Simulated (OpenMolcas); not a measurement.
# Mn³⁺ among point charges: CASSCF and CASPT2 levels and susceptibility

Aim: the splitting of the states of Mn³⁺ in the field of 6 point charges, its lowest levels with spin-orbit coupling and its magnetic susceptibility.

Method: state-averaged CASSCF and CASPT2, spin-orbit coupling by RASSI with atomic mean-field integrals. Code: OpenMolcas 26.06.

### 1 The system

```
Species                           : Mn³⁺ (manganese, Z = 25, 22 electrons)
Basis                             : ANO-RCC-VDZP [5s4p2d1f], 34 functions
Scalar Hamiltonian                : DKH2, point nucleus
Inactive shells                   : 1s 2s 2p 3s 3p
Active space                      : 4 electrons in 5 orbitals (3d)
Some configurations of this space : 3d⁴
Orbitals                          : optimised for each spin and parity, averaged over all roots
```

Outer shells as boxes (Hund's rule):

3d4
```
3d [↑ ][↑ ][↑ ][↑ ][  ]
```

The ion sits among 6 point charges of -0.8 e arranged as a tetragonal octahedron (D4h), 1.78 Å from the ion, with the axial distance 2.047 Å.

The work runs as a chain of OpenMolcas steps in one folder; each step below is one input file. Labels, J, g values, rates, χT and fits are worked out afterwards by a script from the matrices that RASSI stores. The input lists half of the charges; inversion (Group=XYZ) makes the rest.

### 2 One- and two-electron integrals

a.inp reads:

```
&GATEWAY
Coord
1

Mn 0.0 0.0 0.0
Basis=ANO-RCC-VDZP
Group=XYZ
NoMove
AngMom=0.0 0.0 0.0
AMFI
XField
3 Angstrom 0
1.780000 0.000000 0.000000 -0.800000
0.000000 1.780000 0.000000 -0.800000
0.000000 0.000000 2.047000 -0.800000
&SEWARD
```

Started as:

```
$ OMP_NUM_THREADS=1 MOLCAS_MEM=1689 MOLCAS_PROJECT=a pymolcas a.inp > a.log
```

Output:

```text
Basis set label: MN.ANO-RCC...5S4P2D1F.

      Electronic valence basis set:
      ------------------
      Associated Effective Charge  25.000000 au
      Associated Actual Charge     25.000000 au
      Nuclear Model: Point charge

      Shell  nPrim  nBasis  Cartesian Spherical Contaminant
         s      21       5        X
         p      15       4        X
         d      10       2                 X
         f       6       1                 X
                  Relativistic Douglas-Kroll-Hess integrals:
                    - DKH order of Hamiltonian: 2
                    - DKH order of Properties : 0
                  Atomic mean-field integrals
```

### 3 CASSCF: quintets of even parity, 5 roots

a.inp reads:

```
&RASSCF
FileOrb=start.orb
Symmetry=1
Spin=5
nActEl=4 0 0
Inactive=3 6
Ras2=5 0
CIRoot=5 5 1
SDav=5
CIMx=300
Iter=120 100
PrWF=0.3
OrbListing=Nothing
MaxOrb=0
>>> COPY $Project.JobIph JOB001
```

start.orb holds the contracted functions of the basis, ordered by shell, or the orbitals of the step before.

Output, shortened:

```text
[...]
      Number of active orbitals                  5
[...]
      Spin quantum number                      2.0
[...]
      Active orbitals                            5   0
[...]
      Number of CSFs                             5
      Number of root(s) required                 5
[...]
      Convergence after  8 iterations
[...]
      Natural orbitals and occupation numbers for root  1
      sym 1:   1.000000   1.000000   1.000000   0.000000   1.000000
      Natural orbitals and occupation numbers for root  2
      sym 1:  -0.000000   1.000000   1.000000   1.000000   1.000000
      Natural orbitals and occupation numbers for root  3
      sym 1:   1.000000   1.000000  -0.000000   1.000000   1.000000
::    RASSCF root number  1 Total energy:  -1159.51077684
::    RASSCF root number  2 Total energy:  -1159.49958464
::    RASSCF root number  3 Total energy:  -1159.49912512
::    RASSCF root number  4 Total energy:  -1159.49346190
::    RASSCF root number  5 Total energy:  -1159.49346190
```

### 4 CASSCF: triplets of even parity, 45 roots

a.inp reads:

```
&RASSCF
FileOrb=start.orb
Symmetry=1
Spin=3
nActEl=4 0 0
Inactive=3 6
Ras2=5 0
CIRoot=45 45 1
SDav=45
CIMx=300
Iter=120 100
PrWF=0.3
OrbListing=Nothing
MaxOrb=0
>>> COPY $Project.JobIph JOB002
```

Output, shortened:

```text
[...]
      Number of active orbitals                  5
[...]
      Spin quantum number                      1.0
[...]
      Active orbitals                            5   0
[...]
      Number of CSFs                            45
      Number of root(s) required                45
[...]
      Convergence after  7 iterations
[...]
      Natural orbitals and occupation numbers for root  1
      sym 1:   0.980183   1.480668   0.373027   1.015970   0.150152
      Natural orbitals and occupation numbers for root  2
      sym 1:   1.015970   1.480668   0.150152   0.980183   0.373027
      Natural orbitals and occupation numbers for root  3
      sym 1:   1.342705   0.982865   0.098486   0.982865   0.593080
::    RASSCF root number  1 Total energy:  -1159.40282249
::    RASSCF root number  2 Total energy:  -1159.40282249
::    RASSCF root number  3 Total energy:  -1159.40170605
[...]
::    RASSCF root number 27 Total energy:  -1159.36418894
::    RASSCF root number 28 Total energy:  -1159.35752849
::    RASSCF root number 29 Total energy:  -1159.35752849
::    RASSCF root number 30 Total energy:  -1159.35730552
```

### 5 Reference wave functions, singlets of even parity, 50 roots

a.inp reads:

```
&RASSCF
FileOrb=start.orb
Symmetry=1
Spin=1
nActEl=4 0 0
Inactive=3 6
Ras2=5 0
CIRoot=50 50 1
SDav=50
CIMx=300
Iter=120 100
PrWF=0.3
OrbListing=Nothing
MaxOrb=0
>>> COPY $Project.JobIph JOB003
```

Output, shortened:

```text
[...]
      Number of active orbitals                  5
[...]
      Spin quantum number                      0.0
[...]
      Active orbitals                            5   0
[...]
      Number of CSFs                            50
      Number of root(s) required                50
[...]
      Convergence after  7 iterations
[...]
      Natural orbitals and occupation numbers for root  1
      sym 1:   1.238024   1.238024   0.475339   0.868195   0.180418
      Natural orbitals and occupation numbers for root  2
      sym 1:   1.087592   1.470865   0.107948   0.425293   0.908302
      Natural orbitals and occupation numbers for root  3
      sym 1:   1.470865   1.087592   0.425293   0.908302   0.107948
::    RASSCF root number  1 Total energy:  -1159.35167622
::    RASSCF root number  2 Total energy:  -1159.35142799
::    RASSCF root number  3 Total energy:  -1159.35142799
[...]
::    RASSCF root number 27 Total energy:  -1159.28743418
::    RASSCF root number 28 Total energy:  -1159.28369476
::    RASSCF root number 29 Total energy:  -1159.26279568
::    RASSCF root number 30 Total energy:  -1159.26160299
```

### 6 State interaction with spin-orbit coupling

a.inp reads:

```
&RASSI
NrOfJobIphs=3 5 45 50
1 2 3 4 5
1 2 3 4 5 6 7 8 9 10 11 12 13 14 15 16 17 18 19 20 21 22 23 24 25 26 27
28 29 30 31 32 33 34 35 36 37 38 39 40 41 42 43 44 45
1 2 3 4 5 6 7 8 9 10 11 12 13 14 15 16 17 18 19 20 21 22 23 24 25 26 27
28 29 30 31 32 33 34 35 36 37 38 39 40 41 42 43 44 45 46 47 48 49 50
IphNames
JOB001
JOB002
JOB003
EJob
SpinOrbit
DIPRint=1.0
SOCoupling=1000.0
Subsets=2
Property=9
'ANGMOM' 1 'ANGMOM' 2 'ANGMOM' 3 'MLTPL  1' 1 'MLTPL  1' 2 'MLTPL  1' 3
'AMFI' 1 'AMFI' 2 'AMFI' 3
SOProperty=3
'ANGMOM' 1 'ANGMOM' 2 'ANGMOM' 3
```

Started as:

```
$ OMP_NUM_THREADS=1 MOLCAS_MEM=1689 MOLCAS_PROJECT=a pymolcas a.inp > a.log
```

Output, shortened:

```text
SPIN-FREE ENERGIES:
  (Shifted by EMIN (a.u.) =      -1159.5107768446)
 SF State       Relative EMIN(au)   Rel lowest level(eV)    D:o, cm**(-1)      L_eff
     1             0.0000000000        0.0000000000              0.0000         2.0
     2             0.0111921999        0.3045552752           2456.4040         2.0
     3             0.0116517231        0.3170595373           2557.2576         2.0
     4             0.0173149468        0.4711637040           3800.1916         2.0
     5             0.0173149468        0.4711637040           3800.1916         2.0
     6             0.1079543511        2.9375875458          23693.2414         4.7
     7             0.1079543511        2.9375875458          23693.2414         4.7
     8             0.1090707972        2.9679675920          23938.2730         4.8
     9             0.1104364686        3.0051294039          24238.0032         4.9
    10             0.1146612421        3.1200913456          25165.2338         5.0
[...]
Eigenvalues of complex Hamiltonian:
   -----------------------------------
  (Shifted by EMIN (a.u.) =      -1159.5107768446)
 SO State       Relative EMIN(au)   Rel lowest level(eV)    D:o, cm**(-1)     J-value
     1            -0.0004068395        0.0000000000              0.0000         1.5
     2            -0.0004056434        0.0000325460              0.2625         1.5
     3            -0.0002011738        0.0055964484             45.1384         2.1
     4            -0.0002011738        0.0055964484             45.1384         2.1
     5            -0.0001307465        0.0075128723             60.5954         2.3
     6             0.0108819562        0.3071837779           2477.6043         1.9
     7             0.0108932209        0.3074903060           2480.0766         1.9
     8             0.0109002759        0.3076822836           2481.6250         1.8
     9             0.0109002759        0.3076822836           2481.6250         1.8
    10             0.0112087453        0.3160761646           2549.3262         2.3
    11             0.0112087453        0.3160761646           2549.3262         2.3
[...]
```

These steps: 21 s of run time, 1 thread, shared host.

States without spin-orbit coupling:

```tsv
state	degeneracy	E (cm-1)	free-ion L (%)
5B1	1	0	D (100)
5B2	1	2456	D (100)
5A1	1	2557	D (100)
5E	2	3800	D (100)
3E	2	23693	H (84)
3A2	1	23938	H (88)
3B1	1	24238	H (94)
3A1	1	25165	H (97)
3E	2	25776	H (86)
3A2	1	26025	H (71)
3B2	1	26045	H (95)
3E	2	26352	H (65)
3A2	1	27914	P (45)
3E	2	28096	H (35)
3B1	1	28298	F (97)
3B2	1	28899	F (85)
3E	2	29418	F (83)
3A1	1	30576	G (96)
3A2	1	30777	F (62)
3E	2	31072	F (46)
3B1	1	31624	G (93)
3E	2	31795	G (72)
3A1	1	31944	G (100)
3A2	1	32172	G (69)
```

With spin-orbit coupling:

```json
{"E (cm-1)": "0.0", "Degeneracy": "1", "Label": "A1", "2S+1": "5", "g": ""}
{"E (cm-1)": "0.3", "Degeneracy": "1", "Label": "A2", "2S+1": "5", "g": ""}
{"E (cm-1)": "45.1", "Degeneracy": "2", "Label": "E", "2S+1": "5", "g": "0.00 0.00 3.36"}
{"E (cm-1)": "60.6", "Degeneracy": "1", "Label": "B1", "2S+1": "5", "g": ""}
{"E (cm-1)": "2478", "Degeneracy": "1", "Label": "A1", "2S+1": "5", "g": ""}
{"E (cm-1)": "2480", "Degeneracy": "1", "Label": "B2", "2S+1": "5", "g": ""}
{"E (cm-1)": "2482", "Degeneracy": "2", "Label": "E", "2S+1": "5", "g": "0.00 0.00 0.42"}
{"E (cm-1)": "2549", "Degeneracy": "2", "Label": "E", "2S+1": "5", "g": "0.00 0.00 0.21"}
{"E (cm-1)": "2574", "Degeneracy": "1", "Label": "A2", "2S+1": "5", "g": ""}
{"E (cm-1)": "2591", "Degeneracy": "1", "Label": "A1", "2S+1": "5", "g": ""}
{"E (cm-1)": "2592", "Degeneracy": "1", "Label": "B1", "2S+1": "5", "g": ""}
{"E (cm-1)": "2607", "Degeneracy": "1", "Label": "B2", "2S+1": "5", "g": ""}
{"E (cm-1)": "3720", "Degeneracy": "2", "Label": "E", "2S+1": "5", "g": "0.00 0.00 5.75"}
{"E (cm-1)": "3797", "Degeneracy": "1", "Label": "A2", "2S+1": "5", "g": ""}
{"E (cm-1)": "3916", "Degeneracy": "1", "Label": "A1", "2S+1": "5", "g": ""}
{"E (cm-1)": "3965", "Degeneracy": "2", "Label": "E", "2S+1": "5", "g": "0.00 0.00 2.14"}
{"E (cm-1)": "4020", "Degeneracy": "1", "Label": "B1", "2S+1": "5", "g": ""}
{"E (cm-1)": "4040", "Degeneracy": "1", "Label": "B2", "2S+1": "5", "g": ""}
{"E (cm-1)": "4081", "Degeneracy": "2", "Label": "E", "2S+1": "5", "g": "0.00 0.00 9.91"}
{"E (cm-1)": "23682", "Degeneracy": "1", "Label": "B2", "2S+1": "3", "g": ""}
{"E (cm-1)": "23692", "Degeneracy": "1", "Label": "A1", "2S+1": "3", "g": ""}
{"E (cm-1)": "23705", "Degeneracy": "2", "Label": "E", "2S+1": "3", "g": "0.00 0.00 2.63"}
{"E (cm-1)": "23721", "Degeneracy": "1", "Label": "B1", "2S+1": "3", "g": ""}
{"E (cm-1)": "23763", "Degeneracy": "1", "Label": "A2", "2S+1": "3", "g": ""}
```

The table of states holds 24 of 76 computed; the rest, higher up, is left out. Principal g values are given for doublets only; a zero marks a field direction without first-order Zeeman splitting.

Powder χT (cm³ K/mol): 1.49 at 2 K, 1.58 at 5 K, 1.73 at 10 K, 1.99 at 20 K, 2.38 at 50 K, 2.54 at 100 K, 2.60 at 150 K, 2.63 at 200 K, 2.66 at 250 K, 2.69 at 300 K.

[end of part 1 of 2]

Timing: of two timed runs behind this, the shorter needed 4.2 s of wall time and the longer 21 s, on one thread (processor not recorded).
